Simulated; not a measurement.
# H₇InO₂Si₂: single points with varied inputs, part 2 of 2

Gaussian basis; the settings change from run to run. Earlier steps stand in the parts before.

## 7. BLYP/def2-TZVPD

Options: atoms shaken by 0.08 Å, a grid of angular degree 11, the search for lower states set to off.

in.yaml reads:

```yaml
crystal:
  periodic: [false, false, false]
  atoms:
    - {symbol: Si, position_ang: [-1.902024, 0.094796, 0.921658]}
    - {symbol: O, position_ang: [-0.666749, -0.288921, 1.738198]}
    - {symbol: In, position_ang: [1.240215, -0.765425, 1.611292]}
    - {symbol: O, position_ang: [1.933835, -0.230978, -0.519772]}
    - {symbol: Si, position_ang: [1.277562, 0.336681, -1.677002]}
    - {symbol: H, position_ang: [-2.115876, 1.386777, 0.641990]}
    - {symbol: H, position_ang: [-3.088198, -0.610720, 1.521401]}
    - {symbol: H, position_ang: [-1.767432, -0.592986, -0.479106]}
    - {symbol: H, position_ang: [2.401951, -1.162821, 2.756578]}
    - {symbol: H, position_ang: [2.290013, 1.073522, -2.497519]}
    - {symbol: H, position_ang: [0.536293, -0.662215, -2.540168]}
    - {symbol: H, position_ang: [0.377419, 1.469398, -1.379002]}
basis:
  gaussian: {orbitals: def2-TZVPD, final_grid: {core_spheres: 5, valence_spheres: 4, degree: 11}}
hamiltonian: {xc: {name: BLYP}}
scf: {lower_state_search: off}
output: {forces: true}
```

On the command line:

```bash
> dft run in.yaml --threads 2 --pin off --events-out ev --progress --plain --max-ram 32768MiB --backend cpu
```

What it wrote, shortened:

```text
Functional definition: BLYP
  name "BLYP"
  cite "Becke, Phys. Rev. A 38, 3098 (1988) doi:10.1103/PhysRevA.38.3098"
  cite "Lee, Yang & Parr, Phys. Rev. B 37, 785 (1988) doi:10.1103/PhysRevB.37.785"
[...]
1706 factors; their error is unknown
[...]
mean field -25137.98529403 eV, -923.8039204172 hartree, gradient 4.3e-6 eV, S^2 0.000000; 0 other end points of the search recorded, 0 dependent functions left out
[...]
reference -25137.98607916 eV, -923.8039492703 hartree; 36, 36 occupied and 249, 249 virtual orbitals, 1706 factors
Total energy: -25137.98607916 eV, -923.8039492703 hartree
Atom 0 at    -1.902024     0.094796     0.921658 Å, force    -3.768805    -3.469982    -3.563603 eV/Å
Atom 1 at    -0.666749    -0.288921     1.738198 Å, force     4.116152    -0.966611     2.916441 eV/Å
Atom 2 at     1.240215    -0.765425     1.611292 Å, force     0.798407     0.739975    -1.775686 eV/Å
Atom 3 at     1.933835    -0.230978    -0.519772 Å, force     4.042557    -4.821019    10.428712 eV/Å
Atom 4 at     1.277562     0.336681    -1.677002 Å, force    -4.302870     4.209438    -8.467640 eV/Å
Atom 5 at    -2.115876     1.386777     0.641990 Å, force    -0.513926     3.552117    -0.317438 eV/Å
Atom 6 at    -3.088198    -0.610720     1.521401 Å, force    -0.022093     0.405922     0.131341 eV/Å
Atom 7 at    -1.767432    -0.592986    -0.479106 Å, force    -0.151519     0.444719     0.698973 eV/Å
Atom 8 at     2.401951    -1.162821     2.756578 Å, force     0.169081    -0.200143     0.057685 eV/Å
Atom 9 at     2.290013     1.073522    -2.497519 Å, force     0.176255    -0.211444    -0.345265 eV/Å
Atom 10 at     0.536293    -0.662215    -2.540168 Å, force     0.095655     0.155992     0.042350 eV/Å
Atom 11 at     0.377419     1.469398    -1.379002 Å, force    -0.638894     0.161037     0.194131 eV/Å
Dipole moment:     0.273789    -0.369659     1.081662 e Å
Checks for a lower state left out: stability, starts, cluster_reference, orbital_swaps, neighbouring_geometries, increment
```

Run time: 5.5 s. Hardware: 2 threads, shared host; peak memory 0.49 GiB.

Largest force 12.180 eV/Å, dipole 5.65 D.

## 8. wB97M-V/def2-mTZVPP

Options: atoms shaken by 0.08 Å, a point charge of 1.00 e beside it, relativity set to scalar, the search for lower states set to light.

in.yaml reads:

```yaml
crystal:
  periodic: [false, false, false]
  atoms:
    - {symbol: Si, position_ang: [-2.022877, -0.095944, 1.018206]}
    - {symbol: O, position_ang: [-0.556999, -0.344805, 1.801875]}
    - {symbol: In, position_ang: [1.089658, -0.685292, 1.570278]}
    - {symbol: O, position_ang: [1.828237, -0.337975, -0.326378]}
    - {symbol: Si, position_ang: [1.179099, 0.406010, -1.737128]}
    - {symbol: H, position_ang: [-2.147302, 1.411536, 0.724860]}
    - {symbol: H, position_ang: [-3.077752, -0.525949, 1.589478]}
    - {symbol: H, position_ang: [-2.019685, -0.468743, -0.561260]}
    - {symbol: H, position_ang: [2.287217, -1.374475, 2.600594]}
    - {symbol: H, position_ang: [2.368306, 1.115771, -2.314668]}
    - {symbol: H, position_ang: [0.650778, -0.705434, -2.544852]}
    - {symbol: H, position_ang: [0.134310, 1.365998, -1.463790]}
basis:
  gaussian: {orbitals: def2-mTZVPP, point_charges: [{charge: 1.00, position_ang: [5.639, 0.024, -0.104]}]}
hamiltonian: {xc: {name: wB97M-V}, pseudopotentials: {relativity: scalar}}
scf: {lower_state_search: light}
```

Same command.

What it wrote, shortened:

```text
Functional definition: wB97M-V
  name "wB97M-V"
  cite "Mardirossian & Head-Gordon, J. Chem. Phys. 144, 214110 (2016) doi:10.1063/1.4952647"
  cite "Becke, J. Chem. Phys. 107, 8554 (1997) doi:10.1063/1.475007"
  cite "Vydrov & Van Voorhis, J. Chem. Phys. 133, 244103 (2010) doi:10.1063/1.3521275"
  # Of w^i u^j: cxij and so on, Table III.
[...]
  gx(w, u) = 1 - cx + cx01*u + cx10*w
  gss(w, u) = css00 + css04*u^4 + css10*w + css20*w^2 + css43*w^4*u^3
  gos(w, u) = cos00 + cos10*w + (cos20 + cos21*u)*w^2 + (cos60 + cos61*u)*w^6
[...]
      + integral(e_c_pw_mod_opposite_spin*gos(b97_w_opposite, b97_u_opposite)) + vv10(b, c)
1594 factors; their error is unknown
509 factors; integrals over basis functions are off by at most 4.5e-6 eV
[...]
mean field -25167.77762336 eV, -924.8987683260 hartree, gradient 3.4e-5 eV, S^2 0.000000; 0 other end points of the search recorded, 0 dependent functions left out
reference -25167.77770639 eV, -924.8987713776 hartree; 36, 36 occupied and 137, 137 virtual orbitals, 1594 factors
Total energy: -25167.77770639 eV, -924.8987713776 hartree
Relativity: scalar
```

Wall time 16 s (2 threads, shared host); peak memory 0.63 GiB.

## 9. BHLYP/def2-TZVP

Set apart from the defaults: charge +1, multiplicity 2, a point charge of 2.00 e beside it, high accuracy.

in.yaml reads:

```yaml
crystal:
  periodic: [false, false, false]
  atoms:
    - {symbol: Si, position_ang: [-1.952488, 0.022493, 0.838901]}
    - {symbol: O, position_ang: [-0.643821, -0.354293, 1.733089]}
    - {symbol: In, position_ang: [1.283138, -0.688568, 1.506688]}
    - {symbol: O, position_ang: [1.831292, -0.280823, -0.339860]}
    - {symbol: Si, position_ang: [1.218371, 0.371654, -1.701026]}
    - {symbol: H, position_ang: [-2.114868, 1.498101, 0.718899]}
    - {symbol: H, position_ang: [-3.167316, -0.536841, 1.491779]}
    - {symbol: H, position_ang: [-1.857667, -0.544686, -0.537921]}
    - {symbol: H, position_ang: [2.312271, -1.242083, 2.715663]}
    - {symbol: H, position_ang: [2.320861, 0.993970, -2.483409]}
    - {symbol: H, position_ang: [0.562851, -0.664870, -2.546077]}
    - {symbol: H, position_ang: [0.207377, 1.425956, -1.396727]}
basis:
  gaussian: {orbitals: def2-TZVP, point_charges: [{charge: 2.00, position_ang: [5.982, -0.673, -0.376]}]}
total_charge: 1
magnetization: {spin_polarized: true, initial_magnetization: 1}
hamiltonian: {xc: {name: BHLYP}}
accuracy: high
output: {forces: true}
```

Launched as before.

What it wrote, shortened:

```text
Functional definition: BHLYP
  name "BHLYP"
  cite "Becke, J. Chem. Phys. 98, 1372 (1993) doi:10.1063/1.464304"
  cite "Becke, Phys. Rev. A 38, 3098 (1988) doi:10.1103/PhysRevA.38.3098"
  cite "Lee, Yang & Parr, Phys. Rev. B 37, 785 (1988) doi:10.1103/PhysRevB.37.785"
[...]
4405 factors; integrals over basis functions are off by at most 2.8e-8 eV
[...]
mean field -25123.93718943 eV, -923.2876620951 hartree, gradient 8.0e-8 eV, S^2 0.775358; 4 other end points of the search recorded, 0 dependent functions left out
[...]
reference -25123.93722698 eV, -923.2876634752 hartree; 36, 35 occupied and 192, 193 virtual orbitals, 4405 factors
Total energy: -25123.93722698 eV, -923.2876634752 hartree
Atom 0 at    -1.952488     0.022493     0.838901 Å, force    -0.030310    -1.100483    -1.827545 eV/Å
Atom 1 at    -0.643821    -0.354293     1.733089 Å, force    -1.674779     0.854179    -0.116541 eV/Å
Atom 2 at     1.283138    -0.688568     1.506688 Å, force     1.451408    -0.563210     0.185950 eV/Å
Atom 3 at     1.831292    -0.280823    -0.339860 Å, force     0.550114    -0.208777     0.891655 eV/Å
Atom 4 at     1.218371     0.371654    -1.701026 Å, force    -0.814672     0.452667    -1.505653 eV/Å
Atom 5 at    -2.114868     1.498101     0.718899 Å, force     0.005400     0.521768     0.585195 eV/Å
Atom 6 at    -3.167316    -0.536841     1.491779 Å, force    -0.330120     0.077597     0.653253 eV/Å
Atom 7 at    -1.857667    -0.544686    -0.537921 Å, force     0.141369     0.134455     0.591573 eV/Å
Atom 8 at     2.312271    -1.242083     2.715663 Å, force    -0.041609     0.044834    -0.075308 eV/Å
Atom 9 at     2.320861     0.993970    -2.483409 Å, force     0.000062    -0.162078     0.338101 eV/Å
Atom 10 at     0.562851    -0.664870    -2.546077 Å, force     0.251353     0.176478     0.360919 eV/Å
Atom 11 at     0.207377     1.425956    -1.396727 Å, force     0.285122    -0.256962     0.162141 eV/Å
Dipole moment:    -2.022354     0.155126     0.707225 e Å
```

Run time: 2.3 min. Hardware: 2 threads, shared host; peak memory 2.2 GiB.

Largest force 2.134 eV/Å, ⟨S²⟩ 0.775.

## 10. BLYP/def2-TZVPP

This run has charge -1, multiplicity 2, D3(BJ) dispersion.

in.yaml, as its differences from that of step 9:

```diff
@@ -16,7 +16,5 @@
 basis:
-  gaussian: {orbitals: def2-TZVP, point_charges: [{charge: 2.00, position_ang: [5.982, -0.673, -0.376]}]}
-total_charge: 1
+  gaussian: {orbitals: def2-TZVPP}
+total_charge: -1
 magnetization: {spin_polarized: true, initial_magnetization: 1}
-hamiltonian: {xc: {name: BHLYP}}
-accuracy: high
-output: {forces: true}
+hamiltonian: {xc: {name: BLYP}, dispersion: d3bj}
```

The command is unchanged.

What it wrote:

```text
Functional definition: BLYP
  name "BLYP"
  cite "Becke, Phys. Rev. A 38, 3098 (1988) doi:10.1103/PhysRevA.38.3098"
  cite "Lee, Yang & Parr, Phys. Rev. B 37, 785 (1988) doi:10.1103/PhysRevB.37.785"
  parameter beta = 0.0042
  parameter a = 0.04918
  parameter b = 0.132
  parameter c = 0.2533
  parameter d = 0.349
  exchange = b88_x(beta = beta)
  correlation = lyp_c(a = a, b = b, c = c, d = d)
1679 factors; their error is unknown
mean field evaluation 1: about -25131.0893 eV, gradient 5.0e1 eV
mean field evaluation 2: about -25065.8521 eV, gradient 1.3e2 eV
mean field evaluation 4: about -25139.5949 eV, gradient 8.7e0 eV
mean field evaluation 8: about -25140.0742 eV, gradient 1.1e0 eV
mean field evaluation 16: about -25140.0427 eV, gradient 7.8e-4 eV
mean field evaluation 32: about -25139.9299 eV, gradient 3.3e0 eV
mean field -25140.04269626 eV, -923.8795285545 hartree, gradient 2.6e-6 eV, S^2 0.751520; 4 other end points of the search recorded, 0 dependent functions left out
reference -25140.04314411 eV, -923.8795450128 hartree; 37, 36 occupied and 257, 258 virtual orbitals, 1679 factors
Total energy: -25140.66044401 eV, -923.9022303657 hartree
```

It took 48 s on 2 threads, shared host; peak memory 1.2 GiB.

⟨S²⟩ 0.752.

## 11. All runs side by side

| level | charge | multiplicity | geometry | functions | energy (eV) | time |
| --- | --- | --- | --- | --- | --- | --- |
| r2SCAN50/def2-mTZVPP | 0 | 1 | relaxed | 173 | -25136.652 | 12 s |
| B97/def2-TZVP | -1 | 2 | relaxed | 228 | -25171.546 | 3.8 min |
| RPBE/def2-SVP | 0 | 1 | relaxed | 125 | -25132.186 | 8.5 s |
| PBEsol/def2-TZVPP | 0 | 3 | relaxed | 294 | -25075.321 | 86 s |
| wPBEh/x2c-TZVPPall | 0 | 1 | relaxed | 304 | -180014.987 | 15 s |
| BLYP/def2-TZVPD | 0 | 1 | shaken | 285 | -25137.986 | 5.5 s |
| wB97M-V/def2-mTZVPP | 0 | 1 | shaken, point charge | 173 | -25167.778 | 16 s |
| BHLYP/def2-TZVP | 1 | 2 | relaxed, point charge | 228 | -25123.937 | 2.3 min |
| BLYP/def2-TZVPP | -1 | 2 | relaxed | 294 | -25140.660 | 48 s |

## 12. Results

The summary covers parts 1 to 2.

```
                                         quantity                   value
                                             runs                       9
                                         quickest  BLYP/def2-TZVPD, 5.5 s
                                          slowest  B97/def2-TZVP, 3.8 min
spread of total energies, same state and geometry             154882.8 eV
```

In words: B97/def2-TZVP took 42 times as long as BLYP/def2-TZVPD. The jobs differ in tasks and options as well as level. Total energies at one charge and spin differ by 154883 eV between levels, so only differences within one level mean anything. Some of these runs are scalar-relativistic and others not, which shifts the totals of all-electron atoms past neon by eV; core potentials, where a basis has them, take the core out of the total altogether. At the PBE0-D4/def2-TZVP geometry and in the same state, runs without warnings or point charges leave forces up to 1.01 eV/Å (RPBE/def2-SVP), against 12.2 eV/Å where the atoms were moved.
